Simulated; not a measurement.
MoRu: the effect of functional

MoRu:

```xyz
2
Lattice="2.7207 0.0000 0.0000 -1.3604 2.3562 0.0000 0.0000 0.0000 4.3726" Properties=species:S:1:pos:R:3 pbc="T T T"
Ru    0.0000    1.5708    2.1863
Mo    1.3604    0.7854    0.0000
```

The cell comes from a database or a generator and needn't be the stable form of this composition.

The cell isn't the ideal one: volume scaled by 0.94.

Alike in all runs:

```yaml
Program: an electronic-structure code
Task: single point
Potentials_or_basis: all-electron LAPW, scalar-relativistic
Cutoff: 265 eV (chosen from the basis error)
Basis_error_allowed: 0.001 eV/atom
k_mesh: 11 × 11 × 6
Occupations: fermi-dirac, width 0.05 eV
Spin: no spin polarisation
```

```tsv
functional	pressure (GPa)
LDA	?
PBEsol	6.7
r2SCAN	11.7
```

Q: What does the run with functional LDA give?

A: Pressure 1.1 GPa.

Cost: 3 timed runs behind this (inputs of 2 atoms) took 40 to 49 s of wall time each, on one thread of Intel Xeon Platinum 8259CL (Skylake/Cascade Lake). The hosts were shared with other jobs. The program was a development build.
